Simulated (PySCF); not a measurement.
# C4H12O3Si: NMR shifts and electronic excitations in gas and solvents

Aim: compute the NMR shifts and electronic excitations of C4H12O3Si (`CO[Si](C)(OC)OC`), and see what a dielectric continuum does where one was used.

Programs: PySCF 2.14.0, with density-fitted response routines of our own. Each step states its level of theory. These are calculated values for one molecule, in the gas phase or a continuum, unless marked as measured. Atoms are numbered from 0 throughout.

**Experimental background.**

From T. M. Alam, M. Henry, Phys. Chem. Chem. Phys. (a906445a), supplement: 29Si shift of Si2 in neat against TMS (internal) (neat liquid) -40.11 ppm.

The runs below are set against these values where they give the same quantity.

### Step 1. The starting structure

20 atoms, charge 0, multiplicity 1; geometry from: GFN2-xTB.

Bonds of the start (Å): C0–O1 1.40, O1–Si2 1.62, Si2–C3 1.91, Si2–O4 1.62, O4–C5 1.40, Si2–O6 1.62, O6–C7 1.40, C0–H8 1.09, C0–H9 1.09, C0–H10 1.09, C3–H11 1.09, C3–H12 1.09, C3–H13 1.09, C5–H14 1.09, C5–H15 1.09, C5–H16 1.09, C7–H17 1.09, C7–H18 1.09, C7–H19 1.09.

### Step 2. Relaxing the molecule at PBE0-D3(BJ)/def2-SVP

Job settings and geometry (Å):

```
{"job": {"xc": "PBE0", "basis": "def2-SVP", "d3": "d3bj", "grid": 1, "kind": "geom"}, "charge": 0, "multiplicity": 1}
C     -2.306054     1.392229    -0.390739
O     -1.392612     0.399410    -0.766318
Si     0.017164     0.018450    -0.053837
C     -0.244771    -0.690898     1.700504
O      0.758367    -1.047024    -1.031444
C      0.266197    -2.283380    -1.469745
O      0.915860     1.371036    -0.045824
C      2.261018     1.524414     0.311181
H     -1.808612     2.358630    -0.298973
H     -3.072170     1.447635    -1.165033
H     -2.773350     1.140837     0.564227
H      0.665905    -1.134053     2.094528
H     -1.007851    -1.464959     1.705791
H     -0.559740     0.077604     2.401243
H     -0.743091    -2.177079    -1.869252
H      0.932664    -2.646463    -2.252429
H      0.248071    -3.001789    -0.646410
H      2.889017     0.819783    -0.235390
H      2.553690     2.545016     0.061906
H      2.395150     1.361280     1.382977
```

What it wrote:

```text
step   0  E = -673.99721868  max force = 0.024104
step   1  E = -674.00121411  max force = 0.002907
step   2  E = -674.00132772  max force = 0.000934
step   3  E = -674.00136128  max force = 0.000601
step   4  E = -674.00139739  max force = 0.000971
step   5  E = -674.00143428  max force = 0.001311
step   6  E = -674.00146035  max force = 0.001142
step   7  E = -674.00147597  max force = 0.001116
step   8  E = -674.00148459  max force = 0.000879
step   9  E = -674.00148982  max force = 0.000396
optimisation converged
```

It took 3.2 min on 1 thread, shared host.

Relaxation path:

```tsv
step	energy from step 0 (eV)	largest force component (eV/Å)
0	0.0000	1.2395
1	-0.1087	0.1495
2	-0.1118	0.0480
3	-0.1127	0.0309
4	-0.1137	0.0499
5	-0.1147	0.0674
6	-0.1154	0.0587
7	-0.1158	0.0574
8	-0.1161	0.0452
9	-0.1162	0.0204
```

Distances of close pairs at the start and the end, largest changes first:

```tsv
bond	before (Å)	after (Å)	change (Å)
Si2–C3	1.910	1.859	-0.051
Si2–O6	1.624	1.651	+0.027
Si2–O4	1.625	1.651	+0.026
O1–Si2	1.625	1.650	+0.025
C3–H13	1.087	1.101	+0.015
C3–H11	1.087	1.101	+0.014
C3–H12	1.087	1.101	+0.014
C7–H19	1.092	1.106	+0.014
```

The end geometry stands in the next job.

```tsv
at the end point	value
point group (found at 0.08 Å tolerance)	C3
rotational constants (GHz, main isotopes)	1.595, 1.581, 1.101
dipole moment (D)	1.40
```

### Step 3. Nuclear shieldings: PBE0/pcSseg-1 in benzene

Job settings and geometry (Å):

```
{"job": {"kind": "nmr", "xc": "PBE0", "basis": "pcSseg-1", "solvent": "benzene", "pop": true}, "charge": 0, "multiplicity": 1}
C     -2.305855     1.411581    -0.186135
O     -1.506290     0.327162    -0.560036
Si    -0.041278    -0.068589     0.088453
C     -0.228393    -0.784153     1.794394
O      0.686066    -1.141038    -0.934146
C      0.123265    -2.324952    -1.419861
O      0.878148     1.302315     0.106480
C      2.258187     1.363723     0.323156
H     -1.758055     2.366924    -0.260898
H     -3.177604     1.460253    -0.856830
H     -2.683718     1.313711     0.849055
H      0.749595    -1.047743     2.226258
H     -0.844475    -1.696837     1.775032
H     -0.714500    -0.066588     2.473730
H     -0.821627    -2.136398    -1.958693
H      0.830589    -2.795656    -2.120059
H     -0.082786    -3.051850    -0.611642
H      2.811757     0.727006    -0.388576
H      2.594554     2.403454     0.189233
H      2.533500     1.051348     1.348138
```

With the program's defaults for keys left out, this is: GIAO PBE0/pcSseg-1 NMR shielding, non-relativistic, IEF-PCM benzene.

What it wrote:

```text
coarse grid: 16672 points
cycle   1  E = -674.0525145049  dE =  8.407e-01  |g| = 1.032e+00  |ddm| = 3.808e+00
cycle   2  E = -673.8574188351  dE =  1.951e-01  |g| = 1.475e+00  |ddm| = 1.804e+00
cycle   3  E = -674.2403194895  dE = -3.829e-01  |g| = 1.047e-01  |ddm| = 1.166e+00
cycle   4  E = -674.2422552862  dE = -1.936e-03  |g| = 4.227e-02  |ddm| = 9.670e-02
cycle   5  E = -674.2426902577  dE = -4.350e-04  |g| = 5.035e-03  |ddm| = 3.238e-02
cycle   6  E = -674.2426953739  dE = -5.116e-06  |g| = 9.082e-04  |ddm| = 3.872e-03
final grid: 154848 points
cycle   7  E = -674.3200555673  dE = -2.376e-05  |g| = 1.419e-02  |ddm| = 2.108e-02
cycle   8  E = -674.3200200570  dE =  3.551e-05  |g| = 2.010e-02  |ddm| = 1.918e-02
cycle   9  E = -674.3200923655  dE = -7.231e-05  |g| = 1.280e-03  |ddm| = 1.202e-02
cycle  10  E = -674.3200927196  dE = -3.541e-07  |g| = 1.134e-04  |ddm| = 1.025e-03
cycle  11  E = -674.3200927223  dE = -2.653e-09  |g| = 4.127e-05  |ddm| = 1.453e-04
cycle  12  E = -674.3200927226  dE = -3.463e-10  |g| = 7.941e-06  |ddm| = 5.214e-05
converged SCF energy = -674.3200927226

GIAO shielding tensors (ppm)
atom      isotropic    diamagn.    paramagn.     s11        s22        s33       span
  0 C      133.301     241.972    -108.671    107.029    108.723    184.152     77.122
  1 O      305.360     402.471     -97.110    234.749    323.066    358.267    123.518
  2 Si     390.287     885.427    -495.140    378.367    378.956    413.538     35.171
  3 C      195.674     260.265     -64.591    195.099    195.758    196.165      1.065
  4 O      304.682     402.624     -97.942    232.004    323.241    358.800    126.796
  5 C      133.346     241.824    -108.478    107.071    108.813    184.155     77.085
  6 O      305.578     402.552     -96.974    234.530    323.949    358.254    123.724
  7 C      133.300     242.070    -108.769    106.938    108.775    184.188     77.250
  8 H       27.559      29.454      -1.894     22.679     25.937     34.063     11.384
  9 H       27.647      27.676      -0.029     23.187     25.065     34.690     11.503
 10 H       27.806      29.278      -1.472     23.159     25.898     34.361     11.202
 11 H       31.290      32.605      -1.315     26.763     28.851     38.256     11.494
 12 H       31.266      32.486      -1.219     26.732     28.877     38.190     11.458
 13 H       31.288      32.581      -1.293     26.756     28.869     38.239     11.484
 14 H       27.572      29.273      -1.701     22.728     25.862     34.127     11.399
 15 H       27.644      27.660      -0.016     23.195     25.060     34.677     11.482
 16 H       27.810      29.257      -1.447     23.139     25.988     34.303     11.164
 17 H       27.568      29.463      -1.895     22.704     25.921     34.081     11.378
 18 H       27.645      27.775      -0.130     23.193     25.064     34.679     11.486
 19 H       27.806      29.371      -1.565     23.153     25.922     34.343     11.190
```

It took 65 s on 1 thread, shared host.

The references, computed at this level on geometries of the same kind, shield at (ppm): 1H TMS 31.25, 13C TMS 184.9, 29Si TMS 351.9, 17O H2O 338.8. Their shielding less the atom's gives the shift. The references are single molecules in the same continuum, so shifts against H2O, NH3, PH3, H3PO4 or CFCl3 are not on the usual liquid scales and can be off by tens of ppm. Atoms listed in one row are averaged.

```tsv
atoms	environment	σ (ppm)	δ (ppm)	measured
C0, C5, C7	methyl carbon bonded to O	133.3	51.6	–
C3	methyl carbon bonded to Si	195.7	-10.8	–
H8, H9, H10, H14, H15 and 4 more	hydrogen on a methyl carbon bonded to O	27.67	3.58	–
H11, H12, H13	hydrogen on a methyl carbon bonded to Si	31.28	-0.03	–
O1, O4, O6	oxygen bonded to C, Si	305.2	33.6	–
Si2	silicon bonded to C, 3 O	390.3	-38.4	-40.1
```

Measured data from: liquid, neat; T. M. Alam, M. Henry, Phys. Chem. Chem. Phys. (a906445a), supplement, against TMS (internal).

The run also stored atomic charges by several schemes (e):

```tsv
atoms	Mulliken	IAO	Hirshfeld	ESP fit
C0, C5, C7	-0.03	-0.19	-0.03	-0.17
O1, O4, O6	-0.66	-0.65	-0.24	-0.46
Si2	1.30	1.59	0.52	1.17
C3	-0.70	-0.78	-0.22	-0.70
```

Mayer bond orders: C0–O1 0.90, O1–Si2 0.97, Si2–C3 0.94, Si2–O4 0.97, O4–C5 0.90, Si2–O6 0.97, O6–C7 0.90.

### Step 4. NMR shieldings: PBE0/pcSseg-1 in chloroform

The job, as its differences from that of step 3:

```diff
@@ -1,2 +1,2 @@
-{"job": {"kind": "nmr", "xc": "PBE0", "basis": "pcSseg-1", "solvent": "benzene", "pop": true}, "charge": 0, "multiplicity": 1}
+{"job": {"kind": "nmr", "xc": "PBE0", "basis": "pcSseg-1", "solvent": "chloroform", "pop": false}, "charge": 0, "multiplicity": 1}
 C     -2.305855     1.411581    -0.186135
```

Level: GIAO PBE0/pcSseg-1 NMR shielding, non-relativistic, IEF-PCM chloroform.

What it wrote:

```text
coarse grid: 16672 points
cycle   1  E = -674.0574385954  dE =  8.359e-01  |g| = 1.028e+00  |ddm| = 3.808e+00
cycle   2  E = -673.8711915570  dE =  1.862e-01  |g| = 1.456e+00  |ddm| = 1.751e+00
cycle   3  E = -674.2427553852  dE = -3.716e-01  |g| = 1.026e-01  |ddm| = 1.125e+00
cycle   4  E = -674.2446145269  dE = -1.859e-03  |g| = 4.092e-02  |ddm| = 9.374e-02
cycle   5  E = -674.2450216116  dE = -4.071e-04  |g| = 4.918e-03  |ddm| = 3.121e-02
cycle   6  E = -674.2450265308  dE = -4.919e-06  |g| = 8.855e-04  |ddm| = 3.801e-03
final grid: 154848 points
cycle   7  E = -674.3223769956  dE = -2.382e-05  |g| = 1.420e-02  |ddm| = 2.108e-02
cycle   8  E = -674.3223419555  dE =  3.504e-05  |g| = 2.005e-02  |ddm| = 1.908e-02
cycle   9  E = -674.3224138412  dE = -7.189e-05  |g| = 1.257e-03  |ddm| = 1.190e-02
cycle  10  E = -674.3224141804  dE = -3.392e-07  |g| = 1.112e-04  |ddm| = 9.812e-04
cycle  11  E = -674.3224141830  dE = -2.557e-09  |g| = 4.026e-05  |ddm| = 1.416e-04
cycle  12  E = -674.3224141833  dE = -3.270e-10  |g| = 7.430e-06  |ddm| = 5.044e-05
converged SCF energy = -674.3224141833

GIAO shielding tensors (ppm)
atom      isotropic    diamagn.    paramagn.     s11        s22        s33       span
  0 C      133.326     242.069    -108.744    106.879    108.647    184.452     77.573
  1 O      306.064     402.694     -96.631    235.670    323.616    358.904    123.233
  2 Si     389.625     885.507    -495.882    376.843    377.453    414.579     37.736
  3 C      195.838     260.425     -64.587    195.162    195.898    196.453      1.291
  4 O      305.390     402.846     -97.456    232.949    323.794    359.427    126.478
  5 C      133.368     241.920    -108.553    106.917    108.731    184.455     77.538
  6 O      306.278     402.774     -96.496    235.452    324.501    358.880    123.428
  7 C      133.319     242.164    -108.845    106.784    108.693    184.482     77.698
  8 H       27.570      29.462      -1.891     22.681     25.927     34.103     11.422
  9 H       27.618      27.646      -0.028     23.150     25.025     34.679     11.529
 10 H       27.736      29.200      -1.464     23.098     25.819     34.291     11.194
 11 H       31.241      32.574      -1.333     26.688     28.786     38.249     11.561
 12 H       31.218      32.454      -1.235     26.659     28.813     38.183     11.525
 13 H       31.240      32.551      -1.310     26.683     28.805     38.233     11.551
 14 H       27.581      29.278      -1.697     22.728     25.850     34.165     11.436
 15 H       27.615      27.629      -0.014     23.159     25.020     34.667     11.508
 16 H       27.740      29.178      -1.438     23.077     25.910     34.233     11.156
 17 H       27.578      29.470      -1.892     22.705     25.909     34.120     11.415
 18 H       27.616      27.745      -0.129     23.157     25.024     34.669     11.512
 19 H       27.736      29.294      -1.558     23.091     25.843     34.273     11.182
```

It took 49 s on 1 thread, shared host.

Key values: δ C0 51.8, C3 -10.7, O1 35.1, Si2 -37.8, H8 3.60, H11 0.01 ppm (means over like atoms).

### Step 5. NMR shieldings: WP04/pcSseg-1 in chloroform

The job, as its differences from that of step 4:

```diff
@@ -1,2 +1,2 @@
-{"job": {"kind": "nmr", "xc": "PBE0", "basis": "pcSseg-1", "solvent": "chloroform", "pop": false}, "charge": 0, "multiplicity": 1}
+{"job": {"kind": "nmr", "xc": "WP04", "basis": "pcSseg-1", "solvent": "chloroform", "pop": false}, "charge": 0, "multiplicity": 1}
 C     -2.305855     1.411581    -0.186135
```

Method: GIAO WP04/pcSseg-1 NMR shielding, non-relativistic, IEF-PCM chloroform.

What it wrote:

```text
coarse grid: 16672 points
cycle   1  E = -686.1372558495  dE =  8.480e-01  |g| = 1.600e+00  |ddm| = 3.923e+00
cycle   2  E = -685.3960210604  dE =  7.412e-01  |g| = 2.521e+00  |ddm| = 2.960e+00
cycle   3  E = -686.5701067837  dE = -1.174e+00  |g| = 2.361e-01  |ddm| = 2.189e+00
cycle   4  E = -686.5794238029  dE = -9.317e-03  |g| = 1.043e-01  |ddm| = 2.166e-01
cycle   5  E = -686.5820785659  dE = -2.655e-03  |g| = 1.091e-02  |ddm| = 7.607e-02
cycle   6  E = -686.5820979006  dE = -1.933e-05  |g| = 2.904e-03  |ddm| = 9.589e-03
cycle   7  E = -686.5820998671  dE = -1.966e-06  |g| = 8.684e-04  |ddm| = 2.902e-03
final grid: 154848 points
cycle   8  E = -686.6918355801  dE = -5.381e-05  |g| = 1.346e-02  |ddm| = 2.618e-02
cycle   9  E = -686.6917970926  dE =  3.849e-05  |g| = 1.978e-02  |ddm| = 1.779e-02
cycle  10  E = -686.6918711712  dE = -7.408e-05  |g| = 2.029e-03  |ddm| = 1.117e-02
cycle  11  E = -686.6918719889  dE = -8.177e-07  |g| = 2.328e-04  |ddm| = 1.604e-03
cycle  12  E = -686.6918719987  dE = -9.792e-09  |g| = 8.213e-05  |ddm| = 2.708e-04
cycle  13  E = -686.6918720000  dE = -1.329e-09  |g| = 1.477e-05  |ddm| = 9.584e-05
cycle  14  E = -686.6918720000  dE = -3.092e-11  |g| = 7.916e-06  |ddm| = 1.369e-05
converged SCF energy = -686.6918720000

GIAO shielding tensors (ppm)
atom      isotropic    diamagn.    paramagn.     s11        s22        s33       span
  0 C      119.165     242.299    -123.134     93.440     94.641    169.415     75.975
  1 O      297.034     405.816    -108.782    241.953    305.523    343.627    101.673
  2 Si     393.937     888.286    -494.349    380.617    381.100    420.094     39.477
  3 C      181.336     260.637     -79.301    180.489    181.199    182.321      1.832
  4 O      296.445     405.998    -109.553    239.665    305.773    343.896    104.231
  5 C      119.222     242.154    -122.933     93.513     94.729    169.423     75.910
  6 O      297.195     405.934    -108.739    241.700    306.350    343.535    101.835
  7 C      119.172     242.422    -123.251     93.363     94.707    169.445     76.082
  8 H       28.000      30.180      -2.181     23.383     26.426     34.190     10.806
  9 H       28.123      27.679       0.444     23.968     25.611     34.789     10.822
 10 H       28.170      29.776      -1.606     23.815     26.292     34.404     10.589
 11 H       31.462      33.247      -1.785     27.345     29.273     37.767     10.422
 12 H       31.444      33.097      -1.653     27.319     29.301     37.712     10.393
 13 H       31.462      33.218      -1.756     27.338     29.292     37.757     10.419
 14 H       28.012      29.955      -1.943     23.436     26.352     34.249     10.812
 15 H       28.121      27.676       0.444     23.975     25.607     34.779     10.804
 16 H       28.174      29.760      -1.585     23.790     26.378     34.354     10.564
 17 H       28.007      30.179      -2.172     23.407     26.409     34.207     10.800
 18 H       28.121      27.815       0.306     23.973     25.610     34.781     10.808
 19 H       28.171      29.889      -1.718     23.808     26.315     34.389     10.581
```

Run time: 53 s. Hardware: 1 thread, shared host.

Key values: δ C0 53.9, C3 -8.2, O1 28.0, Si2 -55.3, H8 3.45, H11 0.09 ppm (means over like atoms).

### Step 6. NMR shieldings: wB97X-D/pcSseg-1 in chloroform

The job, as its differences from that of step 5:

```diff
@@ -1,2 +1,2 @@
-{"job": {"kind": "nmr", "xc": "WP04", "basis": "pcSseg-1", "solvent": "chloroform", "pop": false}, "charge": 0, "multiplicity": 1}
+{"job": {"kind": "nmr", "xc": "wB97X-D", "basis": "pcSseg-1", "solvent": "chloroform", "pop": false}, "charge": 0, "multiplicity": 1}
 C     -2.305855     1.411581    -0.186135
```

Method: GIAO wB97X-D/pcSseg-1 NMR shielding, non-relativistic, IEF-PCM chloroform.

What it wrote:

```text
coarse grid: 16672 points
cycle   1  E = -674.4778094744  dE =  9.891e-01  |g| = 1.060e+00  |ddm| = 3.740e+00
cycle   2  E = -674.4394435732  dE =  3.837e-02  |g| = 1.201e+00  |ddm| = 1.314e+00
cycle   3  E = -674.6742794947  dE = -2.348e-01  |g| = 5.549e-02  |ddm| = 6.996e-01
cycle   4  E = -674.6749217657  dE = -6.423e-04  |g| = 2.528e-02  |ddm| = 6.497e-02
cycle   5  E = -674.6750757944  dE = -1.540e-04  |g| = 4.721e-03  |ddm| = 2.160e-02
cycle   6  E = -674.6750819546  dE = -6.160e-06  |g| = 6.097e-04  |ddm| = 5.647e-03
final grid: 154848 points
cycle   7  E = -674.7555491187  dE = -1.875e-04  |g| = 4.272e-03  |ddm| = 3.721e-02
cycle   8  E = -674.7555528132  dE = -3.695e-06  |g| = 2.754e-03  |ddm| = 6.788e-03
cycle   9  E = -674.7555543026  dE = -1.489e-06  |g| = 6.517e-04  |ddm| = 2.109e-03
cycle  10  E = -674.7555544013  dE = -9.872e-08  |g| = 3.476e-04  |ddm| = 8.711e-04
cycle  11  E = -674.7555544225  dE = -2.117e-08  |g| = 5.499e-05  |ddm| = 3.215e-04
cycle  12  E = -674.7555544236  dE = -1.098e-09  |g| = 1.328e-05  |ddm| = 1.000e-04
cycle  13  E = -674.7555544237  dE = -8.072e-11  |g| = 5.141e-06  |ddm| = 3.401e-05
converged SCF energy = -674.7555544237

GIAO shielding tensors (ppm)
atom      isotropic    diamagn.    paramagn.     s11        s22        s33       span
  0 C      133.302     241.867    -108.564    107.384    109.024    183.499     76.115
  1 O      309.296     403.205     -93.909    241.123    325.581    361.183    120.060
  2 Si     390.044     885.571    -495.528    377.227    377.801    415.103     37.876
  3 C      195.098     260.534     -65.436    194.417    195.135    195.741      1.324
  4 O      308.658     403.351     -94.693    238.486    325.789    361.699    123.213
  5 C      133.353     241.717    -108.364    107.426    109.125    183.509     76.083
  6 O      309.519     403.285     -93.766    240.897    326.477    361.183    120.286
  7 C      133.298     241.964    -108.666    107.298    109.071    183.525     76.228
  8 H       27.717      29.630      -1.913     22.827     26.114     34.210     11.384
  9 H       27.747      27.716       0.032     23.284     25.174     34.784     11.500
 10 H       27.877      29.377      -1.500     23.234     25.993     34.404     11.169
 11 H       31.337      32.734      -1.396     26.824     28.888     38.300     11.476
 12 H       31.315      32.612      -1.297     26.794     28.914     38.236     11.442
 13 H       31.336      32.711      -1.375     26.816     28.906     38.285     11.469
 14 H       27.728      29.441      -1.713     22.874     26.037     34.273     11.399
 15 H       27.744      27.696       0.048     23.291     25.167     34.774     11.483
 16 H       27.880      29.357      -1.477     23.211     26.083     34.345     11.134
 17 H       27.724      29.639      -1.915     22.849     26.097     34.227     11.378
 18 H       27.747      27.819      -0.072     23.290     25.175     34.776     11.485
 19 H       27.876      29.471      -1.595     23.227     26.016     34.385     11.158
```

Run time: 62 s. Hardware: 1 thread, shared host.

Key values: δ C0 52.0, C3 -9.8, O1 30.5, Si2 -37.2, H8 3.58, H11 0.03 ppm (means over like atoms).

[end of part 1 of 2]
